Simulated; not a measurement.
**FePt3 (Pm-3m): from the first guess to the electronic structure**

Task: find the zero-pressure cell of FePt3 (Pm-3m) and describe its electrons.

Computed with an electronic-structure code (DFT PBE, scalar-relativistic, plane waves, PAW, unless a step's input says otherwise).

Spin polarisation is switched off on purpose; where the compound carries moments, volume, stiffness and gap are then not the real material's.

**1. The structure to begin with**

Symmetry: Pm-3m, No. 221, cubic system. The conventional cell has a = 3.864 Å, b = 3.864 Å, c = 3.864 Å, α = 90.00°, β = 90.00°, γ = 90.00°. Fe (site symmetry m-3m) is surrounded by 12 Pt at 2.73 Å. Around Pt (site symmetry 4/mmm) lie 4 Fe at 2.73 Å and 8 Pt at 2.73 Å.

Coordinates:

```cif
data_structure
_symmetry_space_group_name_H-M 'P 1'
_symmetry_Int_Tables_number 1
_cell_length_a 3.8640
_cell_length_b 3.8640
_cell_length_c 3.8640
_cell_angle_alpha 90.000
_cell_angle_beta 90.000
_cell_angle_gamma 90.000
_cell_volume 57.69
loop_
_atom_site_label
_atom_site_type_symbol
_atom_site_fract_x
_atom_site_fract_y
_atom_site_fract_z
_atom_site_occupancy
Fe1 Fe 0.00000 0.00000 0.00000 1
Pt1 Pt 0.00000 0.50000 0.50000 1
Pt2 Pt 0.50000 0.00000 0.50000 1
Pt3 Pt 0.50000 0.50000 0.00000 1
```

**2. At the starting volume**

input.yaml

```yaml
crystal:
  lattice:
    - [3.864, 0.0, 0.0]
    - [0.0, 3.864, 0.0]
    - [0.0, 0.0, 3.864]
  atoms:
    - { symbol: Fe, position: [0.0, 0.0, 0.0] }
    - { symbol: Pt, position: [0.0, 0.5, 0.5] }
    - { symbol: Pt, position: [0.5, 0.0, 0.5] }
    - { symbol: Pt, position: [0.5, 0.5, 0.0] }
basis:
  ecutwfc: 420
  ecutrho_ratio: 4
kpoints:
  mp_grid: { grid: [10, 10, 10] }
hamiltonian:
  xc: pbe
scf:
  occupations: { method: gaussian, width: 0.05 }
output:
  forces: true
  stress: true
  eigenvalues: true
```

On the command line:

```console
dft run input.yaml --threads 1 --pin off --max-ram 2560MiB --backend cpu --events-out ev --progress --plain --runs-dir out
```

The log of the run:

```text
Warning: RAYON_NUM_THREADS=1 ignored (pool sized by the plan → 1); use --threads N
Engine: dft, x86_64-unknown-linux-gnu
Pseudopotentials: kind: paw
Pseudopotential: Fe, paw, valence charge 16, recommended cutoff 420 eV (normal), Fe.paw
Pseudopotential: Pt, paw, valence charge 18, recommended cutoff 420 eV (normal), Pt.paw
Functional definition: PBE
  parameter kappa = 0.804
  parameter beta = 0.06672455060314922
  exchange = pbe_x(kappa = kappa, mu = beta*pi^2/3)
  correlation = pbe_c(beta = beta)
Crystal: 4 atoms, lattice volume = 57.691 Å³
Basis set: ecut = 420 eV, 1141 PW (Γ), exchange–correlation on 54×54×54 points (8 copies of the dense FFT grid, shifted against one another)
Bands: 42, of which v1, the nominal top of the filled ones, is band 35 counted from 1 (34 counted from 0)
Symmetry: 48 space group operations
Space group: Pm-3m (ITA 221), of the structure as read, at distance tolerance 3.9e-5 Å
k-points: 56 of 1000
Non-local potential: Fe, projectors of the file, l = 0: 3, l = 1: 2, l = 2: 3, l = 3: 1
Non-local potential: Pt, projectors of the file, l = 0: 3, l = 1: 2, l = 2: 2, l = 3: 1
PAW form: soft (Blöchl's): semilocal exchange-correlation on the pseudo side does not see the compensation charge
PAW one-centre angular grid: Fe, 590 points (default); XC on 64 Gauss nodes
PAW one-centre angular grid: Pt, 590 points (default); XC on 64 Gauss nodes
Initial density: superposition of atomic densities (neutral atoms: chi_scale 0, normalization atom), corrected by the library's trained network
Initial wavefunctions: pseudopotential atomic-orbital guess
Functional: x = pbe(κ = 0.804, μ = 0.2195149727645171), c = pbe(β = 0.06672455060314922)
SCF iter   1: F=—  HF=-42049.217739 eV  |F-HF|=—  |Δ(HF+E_count)|=         —  Δρ=1.61e-2  dr2=1.94e-1  ethr=1.77e-3  ⟨swp⟩=6.0  Hψ=7694  notcnv=0  defer=7
preconditioner: auto → Kerker (q_TF=auto, 2.818 Å⁻¹)  [metal: Δε(μ)=0.003 eV  Ē_g=7.007 eV  σ=0.050 eV  W_gap=0.04  n_scr=26 (ndim 8)  ℏωp=30.1 eV  f_vac=0.000  D(μ)=11.87/eV (n_scr^D=250)]
SCF iter   2: F=—  HF=-42049.216823 eV  |F-HF|=—  |Δ(HF+E_count)|=   9.16e-4  Δρ=7.44e-3  dr2=4.40e-2  ethr=2.78e-4  ⟨swp⟩=1.1  Hψ=2820  notcnv=0  defer=8
SCF iter   3: F=—  HF=-42049.215986 eV  |F-HF|=—  |Δ(HF+E_count)|=   8.37e-4  Δρ=9.03e-4  dr2=6.62e-4  ethr=6.29e-5  ⟨swp⟩=1.0  Hψ=2261  notcnv=0  defer=8
SCF iter   4: F=—  HF=-42049.215994 eV  |F-HF|=—  |Δ(HF+E_count)|=   8.17e-6  Δρ=2.33e-4  dr2=2.16e-5  ethr=9.46e-7  ⟨swp⟩=1.3  Hψ=2281  notcnv=0  defer=8
SCF iter   5: F=—  HF=-42049.216028 eV  |F-HF|=—  |Δ(HF+E_count)|=   3.38e-5  Δρ=3.99e-5  dr2=1.79e-6  ethr=3.08e-8  ⟨swp⟩=2.4  Hψ=3317  notcnv=0  defer=8
SCF iter   6: F=—  HF=-42049.216028 eV  |F-HF|=—  |Δ(HF+E_count)|=   2.11e-7  Δρ=1.66e-5  dr2=3.19e-7  ethr=2.56e-9  ⟨swp⟩=1.5  Hψ=2491  notcnv=0  defer=8
SCF iter   7: F=-42049.216028 eV  HF=-42049.216028 eV  |F-HF|=5.20e-9  |Δ(HF+E_count)|=   3.82e-8  Δρ=2.80e-6  dr2=7.74e-9  ethr=1.43e-10  ⟨swp⟩=7.0  Hψ=8288  notcnv=0
SCF 1 converged in 7 iterations: F = -42049.216028 eV  dr2 = 7.74e-9
SCF converged after 7 iterations
Free energy (F): -42049.216028 eV
Harris-Foulkes:  -42049.216028 eV  (|F-HF|=5.20e-9)
Internal energy: -42049.201982 eV  (E = F + TS)
E sigma→0 (E₀):  -42049.209005 eV
Entropy (-TS):   -0.014046 eV (-3.511 meV/atom)
Fermi energy:    22.072453 eV
--- Per-component energies (eV) ---
  E_band       = -622.744398
  E_kinetic    = 2261.689491
  E_local      = -6561.659365  (includes V_loc(G=0)·N_el)
  E_nonlocal   = 817.120231
  E_hartree    = 2542.314004
  E_xc         = -903.474426
  E_vxc        = -1060.694432  (∫ρ·V_xc dr)
  E_paw        = -29727.400955  (= ΣΔE_a)
  E_vpaw       = -1163.827420  (= ΣTr[D̂ρ^β])
  E_aug_tail   = 0.001450  (compensation charges beyond the density's cutoff)
  E_ewald      = -10477.792411
  E_smearing   = -0.014046  (= −TS)
  E_closure    = 0.000000  (closes the sum)
  Σ components = -42049.216028   (vs F -42049.216028, Δ=0.00e0)
--- Forces (eV/Å), atoms counted from 1 ---
  atom   1  Fe     0.00000000     0.00000000     0.00000000
  atom   2  Pt     0.00000000     0.00000000     0.00000000
  atom   3  Pt    -0.00000000    -0.00000000     0.00000000
  atom   4  Pt    -0.00000000    -0.00000000    -0.00000000
  max |Σ_I F_I| component: 7.49e-29 eV/Å
--- Stress (GPa, compression-positive) ---
       -0.300353      -0.000000       0.000000
       -0.000000      -0.300353       0.000000
        0.000000       0.000000      -0.300353
  P = ⅓ Tr σ = -0.3004 GPa (-3.004 kbar)
--- Band table (eV; the first three rows and the last of 56) ---
  k-point 0: bands = ["-76.6895", "-76.6483", "-76.6483", "-64.7299", "-31.1063", "-31.1063", "-31.1063", "-30.8323", "-30.8323", "-30.8323", "-30.8201", "-30.8201", "-30.8201", "-30.6716", "-30.6716", "-30.6716", "12.0783", "14.7512", "15.7127", "15.7127", "15.7317", "15.7317", "15.7317", "18.9290", "18.9290", "18.9290", "20.7589", "20.7589", "22.1165", "22.3553", "22.3553", "22.6000", "22.6000", "22.6000", "22.6798", "22.6798", "22.6798", "23.8877", "23.8877", "23.8877", "30.7773", "30.7773"]
  k-point 1: bands = ["-76.6886", "-76.6492", "-76.6483", "-64.7299", "-31.1003", "-31.1003", "-31.0965", "-30.8351", "-30.8351", "-30.8326", "-30.8205", "-30.8194", "-30.8194", "-30.6824", "-30.6757", "-30.6757", "12.2113", "14.8387", "15.7441", "15.7762", "15.8104", "15.8104", "15.8227", "18.8542", "18.9607", "18.9607", "20.6496", "20.7832", "21.8737", "21.8737", "21.9903", "22.2620", "22.3130", "22.5273", "22.5273", "22.6004", "22.6800", "23.2639", "24.7195", "24.7195", "30.6931", "30.9869"]
  k-point 2: bands = ["-76.6861", "-76.6518", "-76.6483", "-64.7299", "-31.0831", "-31.0831", "-31.0678", "-30.8497", "-30.8497", "-30.8336", "-30.8221", "-30.8109", "-30.8109", "-30.7130", "-30.6875", "-30.6875", "12.5994", "15.0844", "15.8198", "15.9031", "16.0442", "16.0442", "16.1395", "18.6491", "19.0346", "19.0346", "20.3322", "20.8353", "20.8353", "20.8470", "21.6107", "21.8226", "22.1237", "22.1893", "22.1893", "22.2146", "22.6012", "22.6805", "26.0200", "26.0200", "30.4703", "30.7177"]
  k-point 55: bands = ["-76.6619", "-76.6619", "-76.6619", "-64.7298", "-31.2233", "-31.0812", "-31.0812", "-31.0812", "-30.7489", "-30.7489", "-30.7470", "-30.7470", "-30.7470", "-30.7046", "-30.7046", "-30.7046", "15.0575", "15.0575", "15.0575", "15.1247", "17.9956", "17.9956", "17.9956", "18.8414", "18.8414", "18.8414", "19.5112", "19.5112", "21.5312", "21.5811", "21.5811", "21.5811", "22.1296", "22.1296", "22.1296", "22.3650", "22.3650", "22.3650", "22.4157", "22.4157", "27.6313", "27.6313"]
```

Run time: 12 s. Hardware: 1 thread of Intel Xeon at 2.50GHz (Skylake/Cascade Lake), shared host; peak memory 0.41 GiB.

In short: volume 14.423 Å³/atom, pressure -0.30 GPa, metallic.

**3. Stepping to 14.365 Å³/atom**

Changes to input.yaml since step 2:

```diff
@@ -2,5 +2,5 @@
   lattice:
-    - [3.864, 0.0, 0.0]
-    - [0.0, 3.864, 0.0]
-    - [0.0, 0.0, 3.864]
+    - [3.8588411154, 0.0, 0.0]
+    - [0.0, 3.8588411154, 0.0]
+    - [0.0, 0.0, 3.8588411154]
   atoms:
```

On the command line:

```console
dft run input.yaml --threads 1 --pin off --max-ram 2560MiB --backend cpu --events-out ev --progress --plain --runs-dir out
```

The log of the run:

```text
Warning: RAYON_NUM_THREADS=1 ignored (pool sized by the plan → 1); use --threads N
[... 9 set-up lines as earlier in the session ...]
Crystal: 4 atoms, lattice volume = 57.461 Å³
Basis set: ecut = 420 eV, 1141 PW (Γ), exchange–correlation on 54×54×54 points (8 copies of the dense FFT grid, shifted against one another)
Bands: 42, of which v1, the nominal top of the filled ones, is band 35 counted from 1 (34 counted from 0)
[... 2 set-up lines as earlier in the session ...]
k-points: 56 of 1000
[... 8 set-up lines as earlier in the session ...]
SCF iter   1: F=—  HF=-42049.217246 eV  |F-HF|=—  |Δ(HF+E_count)|=         —  Δρ=1.59e-2  dr2=1.88e-1  ethr=1.77e-3  ⟨swp⟩=5.9  Hψ=7720  notcnv=0  defer=8
preconditioner: auto → Kerker (q_TF=auto, 2.820 Å⁻¹)  [metal: Δε(μ)=0.004 eV  Ē_g=7.040 eV  σ=0.050 eV  W_gap=0.04  n_scr=18 (ndim 8)  ℏωp=30.2 eV  f_vac=0.000  D(μ)=11.82/eV (n_scr^D=250)]
SCF iter   2: F=—  HF=-42049.216457 eV  |F-HF|=—  |Δ(HF+E_count)|=   7.89e-4  Δρ=7.32e-3  dr2=4.24e-2  ethr=2.68e-4  ⟨swp⟩=1.1  Hψ=2817  notcnv=0  defer=9
SCF iter   3: F=—  HF=-42049.215659 eV  |F-HF|=—  |Δ(HF+E_count)|=   7.98e-4  Δρ=8.90e-4  dr2=6.36e-4  ethr=6.06e-5  ⟨swp⟩=1.0  Hψ=2261  notcnv=0  defer=9
SCF iter   4: F=—  HF=-42049.215661 eV  |F-HF|=—  |Δ(HF+E_count)|=   1.85e-6  Δρ=2.29e-4  dr2=2.06e-5  ethr=9.08e-7  ⟨swp⟩=1.3  Hψ=2281  notcnv=0  defer=9
SCF iter   5: F=—  HF=-42049.215720 eV  |F-HF|=—  |Δ(HF+E_count)|=   5.94e-5  Δρ=3.86e-5  dr2=1.68e-6  ethr=2.94e-8  ⟨swp⟩=2.4  Hψ=3365  notcnv=0  defer=9
SCF iter   6: F=—  HF=-42049.215720 eV  |F-HF|=—  |Δ(HF+E_count)|=   2.07e-7  Δρ=1.59e-5  dr2=2.97e-7  ethr=2.41e-9  ⟨swp⟩=1.5  Hψ=2429  notcnv=0  defer=9
SCF iter   7: F=-42049.215720 eV  HF=-42049.215720 eV  |F-HF|=5.21e-9  |Δ(HF+E_count)|=   3.60e-8  Δρ=2.81e-6  dr2=7.67e-9  ethr=1.43e-10  ⟨swp⟩=7.0  Hψ=8291  notcnv=0
SCF 1 converged in 7 iterations: F = -42049.215720 eV  dr2 = 7.67e-9
SCF converged after 7 iterations
Free energy (F): -42049.215720 eV
Harris-Foulkes:  -42049.215720 eV  (|F-HF|=5.21e-9)
Internal energy: -42049.201732 eV  (E = F + TS)
E sigma→0 (E₀):  -42049.208726 eV
Entropy (-TS):   -0.013988 eV (-3.497 meV/atom)
Fermi energy:    22.188754 eV
--- Per-component energies (eV) ---
  E_band       = -615.802231
  E_kinetic    = 2262.272160
  E_local      = -6540.949786  (includes V_loc(G=0)·N_el)
  E_nonlocal   = 817.060240
  E_hartree    = 2535.346293
  E_xc         = -903.706760
  E_vxc        = -1061.010625  (∫ρ·V_xc dr)
  E_paw        = -29727.425133  (= ΣΔE_a)
  E_vpaw       = -1163.865783  (= ΣTr[D̂ρ^β])
  E_aug_tail   = 0.001425  (compensation charges beyond the density's cutoff)
  E_ewald      = -10491.800172
  E_smearing   = -0.013988  (= −TS)
  E_closure    = -0.000000  (closes the sum)
  Σ components = -42049.215720   (vs F -42049.215720, Δ=0.00e0)
--- Forces (eV/Å), atoms counted from 1 ---
  atom   1  Fe    -0.00000000     0.00000000     0.00000000
  atom   2  Pt     0.00000000     0.00000000    -0.00000000
  atom   3  Pt     0.00000000    -0.00000000     0.00000000
  atom   4  Pt     0.00000000     0.00000000     0.00000000
  max |Σ_I F_I| component: 3.49e-28 eV/Å
--- Stress (GPa, compression-positive) ---
        0.718530      -0.000000       0.000000
       -0.000000       0.718530       0.000000
        0.000000       0.000000       0.718530
  P = ⅓ Tr σ = 0.7185 GPa (7.185 kbar)
--- Band table (eV; the first three rows and the last of 56) ---
  k-point 0: bands = ["-76.5890", "-76.5470", "-76.5470", "-64.6167", "-31.0088", "-31.0088", "-31.0088", "-30.7316", "-30.7316", "-30.7316", "-30.7114", "-30.7114", "-30.7114", "-30.5656", "-30.5656", "-30.5656", "12.1531", "14.8231", "15.7907", "15.7907", "15.8090", "15.8090", "15.8090", "19.0259", "19.0259", "19.0259", "20.8677", "20.8677", "22.2350", "22.4735", "22.4735", "22.7216", "22.7216", "22.7216", "22.8001", "22.8001", "22.8001", "23.9994", "23.9994", "23.9994", "30.9363", "30.9363"]
  k-point 1: bands = ["-76.5881", "-76.5479", "-76.5470", "-64.6167", "-31.0027", "-31.0027", "-30.9988", "-30.7340", "-30.7340", "-30.7320", "-30.7120", "-30.7112", "-30.7112", "-30.5764", "-30.5697", "-30.5697", "12.2866", "14.9111", "15.8224", "15.8537", "15.8882", "15.8882", "15.9012", "18.9504", "19.0577", "19.0577", "20.7575", "20.8921", "21.9874", "21.9874", "22.1078", "22.3793", "22.4309", "22.6468", "22.6468", "22.7219", "22.8003", "23.3756", "24.8387", "24.8387", "30.8512", "31.1403"]
  k-point 2: bands = ["-76.5854", "-76.5505", "-76.5470", "-64.6167", "-30.9853", "-30.9853", "-30.9698", "-30.7472", "-30.7472", "-30.7330", "-30.7141", "-30.7043", "-30.7043", "-30.6068", "-30.5815", "-30.5815", "12.6762", "15.1584", "15.8991", "15.9812", "16.1235", "16.1235", "16.2197", "18.7439", "19.1321", "19.1321", "20.4378", "20.9426", "20.9426", "20.9564", "21.7251", "21.9337", "22.2373", "22.3062", "22.3062", "22.3318", "22.7228", "22.8009", "26.1455", "26.1455", "30.6259", "30.8640"]
  k-point 55: bands = ["-76.5609", "-76.5609", "-76.5609", "-64.6166", "-31.1284", "-30.9823", "-30.9823", "-30.9823", "-30.6469", "-30.6469", "-30.6354", "-30.6354", "-30.6354", "-30.6020", "-30.6020", "-30.6020", "15.1350", "15.1350", "15.1350", "15.2024", "18.0865", "18.0865", "18.0865", "18.9370", "18.9370", "18.9370", "19.6115", "19.6115", "21.6332", "21.6842", "21.6842", "21.6842", "22.2479", "22.2479", "22.2479", "22.4832", "22.4832", "22.4832", "22.5344", "22.5344", "27.7780", "27.7780"]
```

Run time: 12 s. Hardware: 1 thread of Intel Xeon at 2.50GHz (Skylake/Cascade Lake), shared host; peak memory 0.41 GiB.

In short: volume 14.365 Å³/atom, pressure 0.72 GPa, no gap.

**4. Volume 14.406 Å³/atom**

Changes to input.yaml since step 3:

```diff
@@ -2,5 +2,5 @@
   lattice:
-    - [3.8588411154, 0.0, 0.0]
-    - [0.0, 3.8588411154, 0.0]
-    - [0.0, 0.0, 3.8588411154]
+    - [3.8624688171, 0.0, 0.0]
+    - [0.0, 3.8624688171, 0.0]
+    - [0.0, 0.0, 3.8624688171]
   atoms:
```

On the command line:

```console
dft run input.yaml --threads 1 --pin off --max-ram 2560MiB --backend cpu --events-out ev --progress --plain --runs-dir out
```

The log of the run:

```text
Warning: RAYON_NUM_THREADS=1 ignored (pool sized by the plan → 1); use --threads N
[... 9 set-up lines as earlier in the session ...]
Crystal: 4 atoms, lattice volume = 57.623 Å³
Basis set: ecut = 420 eV, 1141 PW (Γ), exchange–correlation on 54×54×54 points (8 copies of the dense FFT grid, shifted against one another)
Bands: 42, of which v1, the nominal top of the filled ones, is band 35 counted from 1 (34 counted from 0)
[... 2 set-up lines as earlier in the session ...]
k-points: 56 of 1000
[... 8 set-up lines as earlier in the session ...]
SCF iter   1: F=—  HF=-42049.217804 eV  |F-HF|=—  |Δ(HF+E_count)|=         —  Δρ=1.60e-2  dr2=1.92e-1  ethr=1.77e-3  ⟨swp⟩=6.0  Hψ=7708  notcnv=0  defer=7
preconditioner: auto → Kerker (q_TF=auto, 2.818 Å⁻¹)  [metal: Δε(μ)=0.003 eV  Ē_g=7.017 eV  σ=0.050 eV  W_gap=0.04  n_scr=26 (ndim 8)  ℏωp=30.2 eV  f_vac=0.000  D(μ)=11.85/eV (n_scr^D=250)]
SCF iter   2: F=—  HF=-42049.216857 eV  |F-HF|=—  |Δ(HF+E_count)|=   9.47e-4  Δρ=7.40e-3  dr2=4.36e-2  ethr=2.75e-4  ⟨swp⟩=1.1  Hψ=2821  notcnv=0  defer=8
SCF iter   3: F=—  HF=-42049.216023 eV  |F-HF|=—  |Δ(HF+E_count)|=   8.35e-4  Δρ=8.98e-4  dr2=6.53e-4  ethr=6.22e-5  ⟨swp⟩=1.0  Hψ=2261  notcnv=0  defer=8
SCF iter   4: F=—  HF=-42049.216032 eV  |F-HF|=—  |Δ(HF+E_count)|=   8.73e-6  Δρ=2.33e-4  dr2=2.15e-5  ethr=9.32e-7  ⟨swp⟩=1.3  Hψ=2281  notcnv=0  defer=8
SCF iter   5: F=—  HF=-42049.216075 eV  |F-HF|=—  |Δ(HF+E_count)|=   4.32e-5  Δρ=4.02e-5  dr2=1.80e-6  ethr=3.07e-8  ⟨swp⟩=2.4  Hψ=3391  notcnv=0  defer=8
SCF iter   6: F=—  HF=-42049.216075 eV  |F-HF|=—  |Δ(HF+E_count)|=   2.14e-7  Δρ=1.67e-5  dr2=3.24e-7  ethr=2.57e-9  ⟨swp⟩=1.4  Hψ=2361  notcnv=0  defer=8
SCF iter   7: F=-42049.216075 eV  HF=-42049.216075 eV  |F-HF|=5.33e-9  |Δ(HF+E_count)|=   3.84e-8  Δρ=2.85e-6  dr2=7.87e-9  ethr=1.43e-10  ⟨swp⟩=7.0  Hψ=8287  notcnv=0
SCF 1 converged in 7 iterations: F = -42049.216075 eV  dr2 = 7.87e-9
SCF converged after 7 iterations
Free energy (F): -42049.216075 eV
Harris-Foulkes:  -42049.216075 eV  (|F-HF|=5.33e-9)
Internal energy: -42049.202046 eV  (E = F + TS)
E sigma→0 (E₀):  -42049.209060 eV
Entropy (-TS):   -0.014028 eV (-3.507 meV/atom)
Fermi energy:    22.106906 eV
--- Per-component energies (eV) ---
  E_band       = -620.687552
  E_kinetic    = 2261.861198
  E_local      = -6555.516197  (includes V_loc(G=0)·N_el)
  E_nonlocal   = 817.102576
  E_hartree    = 2540.246110
  E_xc         = -903.543107
  E_vxc        = -1060.787918  (∫ρ·V_xc dr)
  E_paw        = -29727.407988  (= ΣΔE_a)
  E_vpaw       = -1163.838427  (= ΣTr[D̂ρ^β])
  E_aug_tail   = 0.001442  (compensation charges beyond the density's cutoff)
  E_ewald      = -10481.946080
  E_smearing   = -0.014028  (= −TS)
  E_closure    = -0.000000  (closes the sum)
  Σ components = -42049.216075   (vs F -42049.216075, Δ=0.00e0)
--- Forces (eV/Å), atoms counted from 1 ---
  atom   1  Fe     0.00000000     0.00000000     0.00000000
  atom   2  Pt     0.00000000     0.00000000     0.00000000
  atom   3  Pt     0.00000000    -0.00000000     0.00000000
  atom   4  Pt     0.00000000     0.00000000     0.00000000
  max |Σ_I F_I| component: 9.68e-29 eV/Å
--- Stress (GPa, compression-positive) ---
        0.000306      -0.000000       0.000000
       -0.000000       0.000306       0.000000
        0.000000       0.000000       0.000306
  P = ⅓ Tr σ = 0.0003 GPa (0.003 kbar)
--- Band table (eV; the first three rows and the last of 56) ---
  k-point 0: bands = ["-76.6597", "-76.6183", "-76.6183", "-64.6964", "-31.0774", "-31.0774", "-31.0774", "-30.8024", "-30.8024", "-30.8024", "-30.7879", "-30.7879", "-30.7879", "-30.6403", "-30.6403", "-30.6403", "12.1005", "14.7725", "15.7358", "15.7358", "15.7546", "15.7546", "15.7546", "18.9577", "18.9577", "18.9577", "20.7912", "20.7912", "22.1516", "22.3903", "22.3903", "22.6360", "22.6360", "22.6360", "22.7155", "22.7155", "22.7155", "23.9208", "23.9208", "23.9208", "30.8244", "30.8244"]
  k-point 1: bands = ["-76.6588", "-76.6192", "-76.6183", "-64.6964", "-31.0713", "-31.0713", "-31.0675", "-30.8051", "-30.8051", "-30.8028", "-30.7883", "-30.7874", "-30.7874", "-30.6510", "-30.6444", "-30.6444", "12.2336", "14.8601", "15.7673", "15.7992", "15.8335", "15.8335", "15.8459", "18.8827", "18.9894", "18.9894", "20.6815", "20.8154", "21.9074", "21.9074", "22.0251", "22.2968", "22.3479", "22.5627", "22.5627", "22.6364", "22.7157", "23.2970", "24.7548", "24.7548", "30.7400", "31.0323"]
  k-point 2: bands = ["-76.6562", "-76.6218", "-76.6183", "-64.6964", "-31.0541", "-31.0541", "-31.0387", "-30.8193", "-30.8193", "-30.8038", "-30.7901", "-30.7793", "-30.7793", "-30.6816", "-30.6561", "-30.6561", "12.6221", "15.1063", "15.8433", "15.9262", "16.0677", "16.0677", "16.1633", "18.6772", "19.0634", "19.0634", "20.3635", "20.8671", "20.8671", "20.8794", "21.6446", "21.8555", "22.1573", "22.2239", "22.2239", "22.2494", "22.6372", "22.7162", "26.0571", "26.0571", "30.5164", "30.7611"]
  k-point 55: bands = ["-76.6320", "-76.6320", "-76.6320", "-64.6963", "-31.1952", "-31.0519", "-31.0519", "-31.0519", "-30.7187", "-30.7187", "-30.7139", "-30.7139", "-30.7139", "-30.6742", "-30.6742", "-30.6742", "15.0805", "15.0805", "15.0805", "15.1477", "18.0225", "18.0225", "18.0225", "18.8697", "18.8697", "18.8697", "19.5409", "19.5409", "21.5614", "21.6116", "21.6116", "21.6116", "22.1646", "22.1646", "22.1646", "22.4000", "22.4000", "22.4000", "22.4509", "22.4509", "27.6748", "27.6748"]
```

Wall time 11 s (1 thread of Intel Xeon at 2.50GHz (Skylake/Cascade Lake), shared host); peak memory 0.41 GiB.

Read off: volume 14.406 Å³/atom, pressure 0.00 GPa, metallic.

**5. The way to zero pressure**

```csv
step,level,mesh,relaxed,volume (Å³/atom),pressure (GPa)
2,PBE,10×10×10,nothing,14.423,-0.30
3,PBE,10×10×10,nothing,14.365,0.72
4,PBE,10×10×10,nothing,14.406,0.00
```

[end of part 1 of 2]
